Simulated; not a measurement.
# C₂H₆ClO₂Sc: single points with varied inputs

How do the results and run time of C₂H₆ClO₂Sc respond when the settings are drawn wide?

Method: the settings change from run to run; program: unnamed code, Gaussian basis.

## (1) The molecule

An earlier PBE0-D4 in a triple-zeta def2 set relaxation fixed the geometry.

12 atoms, charge 0, spin multiplicity 1.

Atoms are counted from 1 here; the program's logs count them from 0.

Bond lengths: C1–O2 1.388 Å, C1–H7 1.096 Å, C1–H8 1.096 Å, C1–H9 1.096 Å, O2–Sc3 1.846 Å, Sc3–Cl4 2.334 Å, Sc3–O5 1.846 Å, O5–C6 1.388 Å, C6–H10 1.096 Å, C6–H11 1.096 Å, C6–H12 1.096 Å. Angles: O2–C1–H7 110.7°, O2–C1–H8 110.7°, O2–C1–H9 111.1°, H7–C1–H8 107.8°, H7–C1–H9 108.2°, H8–C1–H9 108.1°, C1–O2–Sc3 174.9°, O2–Sc3–Cl4 120.5°, O2–Sc3–O5 118.9°, Cl4–Sc3–O5 120.5°, Sc3–O5–C6 174.9°, O5–C6–H10 111.1°, O5–C6–H11 110.7°, O5–C6–H12 110.7°, H10–C6–H11 108.2°, H10–C6–H12 108.1°, H11–C6–H12 107.8°.

## (2) revPBE/pcseg-2

This run has D4 dispersion.

File in.yaml:

```yaml
crystal:
  periodic: [false, false, false]
  atoms:
    - {symbol: C, position_ang: [-2.278980, 1.543579, 0.164354]}
    - {symbol: O, position_ang: [-1.301319, 0.690206, 0.655644]}
    - {symbol: Sc, position_ang: [0.068959, -0.439310, 1.160513]}
    - {symbol: Cl, position_ang: [0.193543, -1.248731, 3.345682]}
    - {symbol: O, position_ang: [1.342527, -0.913374, -0.089146]}
    - {symbol: C, position_ang: [2.239722, -1.197306, -1.108877]}
    - {symbol: H, position_ang: [-2.375865, 2.429586, 0.801934]}
    - {symbol: H, position_ang: [-3.252735, 1.041554, 0.136708]}
    - {symbol: H, position_ang: [-2.038145, 1.877265, -0.851792]}
    - {symbol: H, position_ang: [2.027858, -0.595883, -2.000676]}
    - {symbol: H, position_ang: [3.267127, -0.987640, -0.790467]}
    - {symbol: H, position_ang: [2.184407, -2.255147, -1.389777]}
basis:
  gaussian: {orbitals: pcseg-2}
hamiltonian: {xc: {name: revPBE}, dispersion: d4}
output: {forces: true}
```

Command:

```console
$ dft run in.yaml --threads 4 --pin off --events-out ev --progress --plain --max-ram 11315MiB
```

The program printed:

```text
Functional definition: revPBE
  name "revPBE"
  cite "Zhang & Yang, Phys. Rev. Lett. 80, 890 (1998) doi:10.1103/PhysRevLett.80.890"
  cite "Perdew, Burke & Ernzerhof, Phys. Rev. Lett. 77, 3865 (1996) doi:10.1103/PhysRevLett.77.3865"
  parameter kappa = 1.245
  parameter beta = 0.06672455060314922
  exchange = pbe_x(kappa = kappa, mu = beta*pi^2/3)
  correlation = pbe_c(beta = beta)
1635 factors; their error is unknown
mean field evaluation 1: about -39471.7409 eV, gradient 9.7e1 eV
mean field evaluation 2: about -39082.9095 eV, gradient 4.5e2 eV
mean field evaluation 4: about -39487.7971 eV, gradient 3.4e1 eV
mean field evaluation 8: about -39490.6118 eV, gradient 2.0e-1 eV
mean field evaluation 16: about -39490.5492 eV, gradient 7.8e-3 eV
mean field -39490.54920532 eV, -1451.2509156398 hartree, gradient 2.9e-5 eV, S^2 0.000000; 0 other end points of the search recorded, 0 dependent functions left out
the calculation of the forces begins
reference -39490.54928036 eV, -1451.2509183977 hartree; 36, 36 occupied and 258, 258 virtual orbitals, 1635 factors
Total energy: -39491.17515722 eV, -1451.2739189478 hartree
Atom 0 at    -2.278980     1.543579     0.164354 Å, force    -0.232458     0.212702    -0.133668 eV/Å
Atom 1 at    -1.301319     0.690206     0.655644 Å, force     0.129909    -0.135894     0.122428 eV/Å
Atom 2 at     0.068959    -0.439310     1.160513 Å, force     0.011971    -0.088784     0.234102 eV/Å
Atom 3 at     0.193543    -1.248731     3.345682 Å, force     0.012908    -0.083978     0.226570 eV/Å
Atom 4 at     1.342527    -0.913374    -0.089146 Å, force    -0.115641     0.013217     0.191792 eV/Å
Atom 5 at     2.239722    -1.197306    -1.108877 Å, force     0.214920    -0.058870    -0.259870 eV/Å
Atom 6 at    -2.375865     2.429586     0.801934 Å, force    -0.041850     0.220946     0.141304 eV/Å
Atom 7 at    -3.252735     1.041554     0.136708 Å, force    -0.243891    -0.101542    -0.012776 eV/Å
Atom 8 at    -2.038145     1.877265    -0.851792 Å, force     0.033066     0.098072    -0.251047 eV/Å
Atom 9 at     2.027858    -0.595883    -2.000676 Å, force    -0.029082     0.134203    -0.234282 eV/Å
Atom 10 at     3.267127    -0.987640    -0.790467 Å, force     0.256049     0.041559     0.056823 eV/Å
Atom 11 at     2.184407    -2.255147    -1.389777 Å, force     0.004099    -0.251631    -0.081376 eV/Å
Dipole moment:    -0.043208     0.271557    -0.738014 e Å
```

It took 3.6 s on 4 threads of Arm Neoverse V2, shared host.

Largest force 0.342 eV/Å, dipole 3.78 D.

## (3) rPW86-PBE/cc-pVDZ

Set apart from the defaults: relativity set to none.

in.yaml, as its differences from that of step 2:

```diff
@@ -16,4 +16,3 @@
 basis:
-  gaussian: {orbitals: pcseg-2}
-hamiltonian: {xc: {name: revPBE}, dispersion: d4}
-output: {forces: true}
+  gaussian: {orbitals: cc-pVDZ}
+hamiltonian: {xc: {name: rPW86-PBE}, pseudopotentials: {relativity: none}}
```

The command is unchanged.

The program printed:

```text
Functional definition: rPW86-PBE
  name "rPW86-PBE"
  cite "Murray, Lee & Langreth, J. Chem. Theory Comput. 5, 2754 (2009) doi:10.1021/ct900365q"
  cite "Perdew, Burke & Ernzerhof, Phys. Rev. Lett. 77, 3865 (1996) doi:10.1103/PhysRevLett.77.3865"
  parent pbe
  exchange = rpw86_x
  correlation = pbe_c
1679 factors; their error is unknown
mean field evaluation 1: about -39516.3651 eV, gradient 8.5e1 eV
mean field evaluation 2: about -39230.9467 eV, gradient 3.7e2 eV
mean field evaluation 4: about -39529.3430 eV, gradient 2.9e1 eV
mean field evaluation 8: about -39531.5193 eV, gradient 1.2e-1 eV
mean field evaluation 16: about -39531.4508 eV, gradient 1.0e-4 eV
mean field -39531.45078080 eV, -1452.7540208146 hartree, gradient 2.4e-5 eV, S^2 0.000000; 0 other end points of the search recorded, 0 dependent functions left out
reference -39531.45095474 eV, -1452.7540272070 hartree; 36, 36 occupied and 111, 111 virtual orbitals, 1679 factors
Total energy: -39531.45095474 eV, -1452.7540272070 hartree
```

Run time: 4.9 s. Hardware: 4 threads of Arm Neoverse V2, shared host.

## (4) PBE0/def2-TZVP

This run has multiplicity 3, atoms shaken by 0.08 Å, finite nuclei, the search for lower states set to off.

File in.yaml:

```yaml
crystal:
  periodic: [false, false, false]
  atoms:
    - {symbol: C, position_ang: [-2.340731, 1.619552, 0.140464]}
    - {symbol: O, position_ang: [-1.299015, 0.799257, 0.735301]}
    - {symbol: Sc, position_ang: [0.088169, -0.440411, 1.139114]}
    - {symbol: Cl, position_ang: [0.236582, -1.284260, 3.318693]}
    - {symbol: O, position_ang: [1.261412, -0.850452, -0.106421]}
    - {symbol: C, position_ang: [2.185229, -1.169603, -1.135621]}
    - {symbol: H, position_ang: [-2.398789, 2.514792, 0.848461]}
    - {symbol: H, position_ang: [-3.218460, 1.001183, -0.031380]}
    - {symbol: H, position_ang: [-2.107084, 1.767051, -0.883808]}
    - {symbol: H, position_ang: [2.085678, -0.747339, -2.122584]}
    - {symbol: H, position_ang: [3.309299, -0.839486, -0.721397]}
    - {symbol: H, position_ang: [2.009958, -2.285799, -1.526454]}
basis:
  gaussian: {orbitals: def2-TZVP, nuclear_model: gaussian}
magnetization: {spin_polarized: true, initial_magnetization: 2}
hamiltonian: {xc: {name: PBE0}}
scf: {lower_state_search: off}
```

Same command.

The program printed:

```text
Functional definition: PBE0
  name "PBE0"
  cite "Adamo & Barone, J. Chem. Phys. 110, 6158 (1999) doi:10.1063/1.478522"
  cite "Perdew, Burke & Ernzerhof, Phys. Rev. Lett. 77, 3865 (1996) doi:10.1103/PhysRevLett.77.3865"
  parent pbe
  parameter a = 0.25
  parameter kappa = 0.804
  parameter beta = 0.06672455060314922
  exchange = (1 - a)*pbe_x(kappa = kappa, mu = beta*pi^2/3) + a*exact_x
  correlation = pbe_c(beta = beta)
these checks for a lower state are left out or cut short: stability, starts, cluster_reference, orbital_swaps, neighbouring_geometries, increment
1747 factors; their error is unknown
mean field evaluation 1: about -39459.3326 eV, gradient 5.9e1 eV
mean field evaluation 2: about -39369.3172 eV, gradient 1.5e2 eV
mean field evaluation 4: about -39468.6092 eV, gradient 3.8e1 eV
mean field evaluation 8: about -39474.5477 eV, gradient 4.1e0 eV
mean field evaluation 16: about -39474.6420 eV, gradient 8.1e-2 eV
mean field evaluation 32: about -39474.7704 eV, gradient 2.3e-4 eV
mean field -39474.77041353 eV, -1450.6710557366 hartree, gradient 5.3e-6 eV, S^2 2.009880; 0 other end points of the search recorded, 0 dependent functions left out
reference -39474.77046855 eV, -1450.6710577589 hartree; 37, 35 occupied and 205, 207 virtual orbitals, 1747 factors
Total energy: -39474.77046855 eV, -1450.6710577589 hartree
Checks for a lower state left out: stability, starts, cluster_reference, orbital_swaps, neighbouring_geometries, increment
```

Run time: 9 s. Hardware: 4 threads of Arm Neoverse V2, shared host; peak memory 0.87 GiB.

⟨S²⟩ 2.010.

## (5) wB97M-V/def2-SVP

Set apart from the defaults: atoms shaken by 0.03 Å, a grid of angular degree 23.

File in.yaml:

```yaml
crystal:
  periodic: [false, false, false]
  atoms:
    - {symbol: C, position_ang: [-2.267457, 1.575099, 0.168608]}
    - {symbol: O, position_ang: [-1.335714, 0.707076, 0.652460]}
    - {symbol: Sc, position_ang: [0.038019, -0.395728, 1.153867]}
    - {symbol: Cl, position_ang: [0.169182, -1.276442, 3.350341]}
    - {symbol: O, position_ang: [1.351046, -0.901741, -0.074900]}
    - {symbol: C, position_ang: [2.218181, -1.195727, -1.076167]}
    - {symbol: H, position_ang: [-2.371745, 2.452473, 0.896368]}
    - {symbol: H, position_ang: [-3.294721, 1.035441, 0.133810]}
    - {symbol: H, position_ang: [-2.087385, 1.887144, -0.840202]}
    - {symbol: H, position_ang: [2.078629, -0.588838, -1.965010]}
    - {symbol: H, position_ang: [3.267805, -0.968937, -0.804882]}
    - {symbol: H, position_ang: [2.180682, -2.226153, -1.402793]}
basis:
  gaussian: {orbitals: def2-SVP, final_grid: {core_spheres: 8, valence_spheres: 7, degree: 23}}
hamiltonian: {xc: {name: wB97M-V}}
```

Launched as before.

The program printed:

```text
Functional definition: wB97M-V
  name "wB97M-V"
  cite "Mardirossian & Head-Gordon, J. Chem. Phys. 144, 214110 (2016) doi:10.1063/1.4952647"
  cite "Becke, J. Chem. Phys. 107, 8554 (1997) doi:10.1063/1.475007"
  cite "Vydrov & Van Voorhis, J. Chem. Phys. 133, 244103 (2010) doi:10.1063/1.3521275"
  # Of w^i u^j: cxij and so on, Table III.
  parameter omega = 0.3/bohr
  parameter cx = 0.15
  parameter cx01 = 1.007
  parameter cx10 = 0.259
  parameter css00 = 0.443
  parameter css04 = -1.437
  parameter css10 = -4.535
  parameter css20 = -3.390
  parameter css43 = 4.278
  parameter cos00 = 1.000
  parameter cos10 = 1.358
  parameter cos20 = 2.924
  parameter cos21 = -8.812
  parameter cos60 = -1.390
  parameter cos61 = 9.142
  parameter b = 6.0
  parameter c = 0.01
  gx(w, u) = 1 - cx + cx01*u + cx10*w
  gss(w, u) = css00 + css04*u^4 + css10*w + css20*w^2 + css43*w^4*u^3
  gos(w, u) = cos00 + cos10*w + (cos20 + cos21*u)*w^2 + (cos60 + cos61*u)*w^6
  exchange = spin_sum(e_x_unif_sr(omega)*gx(b97_w, b97_u_x)) + cx*exact_x_sr(omega) + exact_x_lr(omega)
  correlation = spin_sum(e_c_pw_mod_same_spin*gss(b97_w, b97_u_same))
      + integral(e_c_pw_mod_opposite_spin*gos(b97_w_opposite, b97_u_opposite)) + vv10(b, c)
1366 factors; integrals over basis functions are off by at most 1.5e-3 eV
318 factors; integrals over basis functions are off by at most 1.2e-5 eV
mean field evaluation 1: about -39468.6218 eV, gradient 6.5e1 eV
mean field evaluation 2: about -39452.3588 eV, gradient 1.2e2 eV
mean field evaluation 4: about -39477.8314 eV, gradient 1.8e0 eV
mean field evaluation 8: about -39478.0039 eV, gradient 3.5e-1 eV
mean field evaluation 16: about -39478.0043 eV, gradient 4.1e-4 eV
mean field -39478.00434568 eV, -1450.7899005515 hartree, gradient 4.2e-5 eV, S^2 0.000000; 0 other end points of the search recorded, 0 dependent functions left out
reference -39478.00447657 eV, -1450.7899053614 hartree; 36, 36 occupied and 99, 99 virtual orbitals, 1366 factors
Total energy: -39478.00447657 eV, -1450.7899053614 hartree
```

Run time: 5.5 s. Hardware: 4 threads of Arm Neoverse V2, shared host.

## (6) CAM-B3LYP/x2c-TZVPPall

Options: unrestricted orbitals, density fitting with def2-universal-jkfit, high accuracy, the search for lower states set to light.

File in.yaml:

```yaml
crystal:
  periodic: [false, false, false]
  atoms:
    - {symbol: C, position_ang: [-2.278980, 1.543579, 0.164354]}
    - {symbol: O, position_ang: [-1.301319, 0.690206, 0.655644]}
    - {symbol: Sc, position_ang: [0.068959, -0.439310, 1.160513]}
    - {symbol: Cl, position_ang: [0.193543, -1.248731, 3.345682]}
    - {symbol: O, position_ang: [1.342527, -0.913374, -0.089146]}
    - {symbol: C, position_ang: [2.239722, -1.197306, -1.108877]}
    - {symbol: H, position_ang: [-2.375865, 2.429586, 0.801934]}
    - {symbol: H, position_ang: [-3.252735, 1.041554, 0.136708]}
    - {symbol: H, position_ang: [-2.038145, 1.877265, -0.851792]}
    - {symbol: H, position_ang: [2.027858, -0.595883, -2.000676]}
    - {symbol: H, position_ang: [3.267127, -0.987640, -0.790467]}
    - {symbol: H, position_ang: [2.184407, -2.255147, -1.389777]}
basis:
  gaussian: {orbitals: x2c-TZVPPall, fitting: {mean_field: def2-universal-jkfit}}
magnetization: {spin_polarized: true, initial_magnetization: 0}
hamiltonian: {xc: {name: CAM-B3LYP}}
accuracy: high
scf: {lower_state_search: light}
output: {forces: true}
```

Launched as before.

The program printed:

```text
Functional definition: CAM-B3LYP
  name "CAM-B3LYP"
  cite "Yanai, Tew & Handy, Chem. Phys. Lett. 393, 51 (2004) doi:10.1016/j.cplett.2004.06.011"
  cite "Iikura, Tsuneda, Yanai & Hirao, J. Chem. Phys. 115, 3540 (2001) doi:10.1063/1.1383587"
  cite "Becke, Phys. Rev. A 38, 3098 (1988) doi:10.1103/PhysRevA.38.3098"
  cite "Lee, Yang & Parr, Phys. Rev. B 37, 785 (1988) doi:10.1103/PhysRevB.37.785"
  cite "Vosko, Wilk & Nusair, Can. J. Phys. 58, 1200 (1980) doi:10.1139/p80-159"
  parameter alpha = 0.19
  parameter beta = 0.46
  parameter omega = 0.33/bohr
  parameter ac = 0.81
  # Exact exchange under (alpha + beta erf(omega r))/r, Becke's under what is left of 1/r.
  exchange = (1 - alpha - beta)*b88_x + beta*b88_x_sr(omega) + alpha*exact_x + beta*exact_x_lr(omega)
  correlation = (1 - ac)*vwn5_c + ac*lyp_c
804 factors; integrals over basis functions are off by at most 1.4e0 eV
804 factors; integrals over basis functions are off by at most 2.2e-5 eV
mean field evaluation 1: about -39623.2740 eV, gradient 5.8e1 eV
mean field evaluation 2: about -39579.6138 eV, gradient 1.3e2 eV
mean field evaluation 4: about -39635.4540 eV, gradient 3.4e0 eV
mean field evaluation 8: about -39635.5019 eV, gradient 7.3e-2 eV
mean field evaluation 16: about -39635.5019 eV, gradient 3.0e-5 eV
mean field -39635.50190788 eV, -1456.5778292065 hartree, gradient 5.3e-8 eV, S^2 0.000000; 0 other end points of the search recorded, 0 dependent functions left out
the calculation of the forces begins
reference -39635.50193398 eV, -1456.5778301656 hartree; 36, 36 occupied and 278, 278 virtual orbitals, 804 factors
Total energy: -39635.50193398 eV, -1456.5778301656 hartree
Relativity: scalar
Atom 0 at    -2.278980     1.543579     0.164354 Å, force    -0.241927     0.201686    -0.102425 eV/Å
Atom 1 at    -1.301319     0.690206     0.655644 Å, force     0.072214    -0.059810     0.027012 eV/Å
Atom 2 at     0.068959    -0.439310     1.160513 Å, force     0.001842    -0.013218     0.035437 eV/Å
Atom 3 at     0.193543    -1.248731     3.345682 Å, force     0.003569    -0.024761     0.065890 eV/Å
Atom 4 at     1.342527    -0.913374    -0.089146 Å, force    -0.067178     0.024746     0.066264 eV/Å
Atom 5 at     2.239722    -1.197306    -1.108877 Å, force     0.221693    -0.079470    -0.232992 eV/Å
Atom 6 at    -2.375865     2.429586     0.801934 Å, force     0.014997    -0.092349    -0.065096 eV/Å
Atom 7 at    -3.252735     1.041554     0.136708 Å, force     0.104050     0.047852     0.003372 eV/Å
Atom 8 at    -2.038145     1.877265    -0.851792 Å, force    -0.019092    -0.037722     0.105383 eV/Å
Atom 9 at     2.027858    -0.595883    -2.000676 Å, force     0.017070    -0.058984     0.095505 eV/Å
Atom 10 at     3.267127    -0.987640    -0.790467 Å, force    -0.108462    -0.018068    -0.030077 eV/Å
Atom 11 at     2.184407    -2.255147    -1.389777 Å, force     0.001224     0.110099     0.031728 eV/Å
Dipole moment:    -0.041121     0.259680    -0.705016 e Å
```

Run time: 22 s. Hardware: 4 threads of Arm Neoverse V2, shared host; peak memory 1.6 GiB.

Largest force 0.331 eV/Å, dipole 3.61 D, ⟨S²⟩ 0.000.

## (7) PBE-QIDH/6-31G

in.yaml, as its differences from that of step 6:

```diff
@@ -16,7 +16,4 @@
 basis:
-  gaussian: {orbitals: x2c-TZVPPall, fitting: {mean_field: def2-universal-jkfit}}
-magnetization: {spin_polarized: true, initial_magnetization: 0}
-hamiltonian: {xc: {name: CAM-B3LYP}}
-accuracy: high
-scf: {lower_state_search: light}
+  gaussian: {orbitals: 6-31G}
+hamiltonian: {xc: {name: PBE-QIDH}}
 output: {forces: true}
```

Same command.

The program printed:

```text
Functional definition: PBE-QIDH
  name "PBE-QIDH"
  cite "Brémond, Sancho-García, Pérez-Jiménez & Adamo, J. Chem. Phys. 141, 031101 (2014) doi:10.1063/1.4890314"
  cite "Perdew, Burke & Ernzerhof, Phys. Rev. Lett. 77, 3865 (1996) doi:10.1103/PhysRevLett.77.3865"
  parameter a = 3^(-1/3)
  parameter c = 1/3
  exchange = (1 - a)*pbe_x + a*exact_x
  correlation = (1 - c)*pbe_c + c*(mp2_os + mp2_ss)
1136 factors; integrals over basis functions are off by at most 2.7e-4 eV
mean field evaluation 1: about -39447.3038 eV, gradient 5.8e1 eV
mean field evaluation 2: about -39447.3011 eV, gradient 5.8e1 eV
mean field evaluation 4: about -39454.2387 eV, gradient 4.0e0 eV
mean field evaluation 8: about -39454.2871 eV, gradient 6.0e-2 eV
mean field evaluation 16: about -39454.2871 eV, gradient 3.8e-5 eV
mean field -39454.28711275 eV, -1449.9183083172 hartree, gradient 8.3e-7 eV, S^2 0.000000; 0 other end points of the search recorded, 0 dependent functions left out
14 core orbitals not correlated: weight in the atoms' cores, before any rotation towards them, 1.000 or more for the frozen orbitals, at most 0.000 for the correlated occupied ones
reference -39454.28713502 eV, -1449.9183091358 hartree; 22, 22 occupied and 54, 54 virtual orbitals, 1136 factors
second order -20.83500108 eV of doubles, -0.00000000 eV of singles
the calculation of the forces begins
Total energy: -39461.23213538 eV, -1450.1735331915 hartree
Atom 0 at    -2.278980     1.543579     0.164354 Å, force    -0.882385     0.748586    -0.389007 eV/Å
Atom 1 at    -1.301319     0.690206     0.655644 Å, force     0.826069    -0.699806     0.361515 eV/Å
Atom 2 at     0.068959    -0.439310     1.160513 Å, force    -0.036145     0.231574    -0.626654 eV/Å
Atom 3 at     0.193543    -1.248731     3.345682 Å, force     0.034801    -0.227458     0.613248 eV/Å
Atom 4 at     1.342527    -0.913374    -0.089146 Å, force    -0.761327     0.262975     0.808719 eV/Å
Atom 5 at     2.239722    -1.197306    -1.108877 Å, force     0.813060    -0.279781    -0.866723 eV/Å
Atom 6 at    -2.375865     2.429586     0.801934 Å, force     0.009976    -0.078975    -0.063392 eV/Å
Atom 7 at    -3.252735     1.041554     0.136708 Å, force     0.087038     0.046501    -0.001338 eV/Å
Atom 8 at    -2.038145     1.877265    -0.851792 Å, force    -0.018461    -0.031430     0.092897 eV/Å
Atom 9 at     2.027858    -0.595883    -2.000676 Å, force     0.017179    -0.052481     0.083126 eV/Å
Atom 10 at     3.267127    -0.987640    -0.790467 Å, force    -0.094599    -0.016047    -0.033689 eV/Å
Atom 11 at     2.184407    -2.255147    -1.389777 Å, force     0.004794     0.096343     0.021296 eV/Å
Dipole moment:    -0.054210     0.349239    -0.944264 e Å
```

Run time: 4.7 s. Hardware: 4 threads of Arm Neoverse V2, shared host.

Largest force 1.221 eV/Å, dipole 4.84 D.

[end of part 1 of 2]
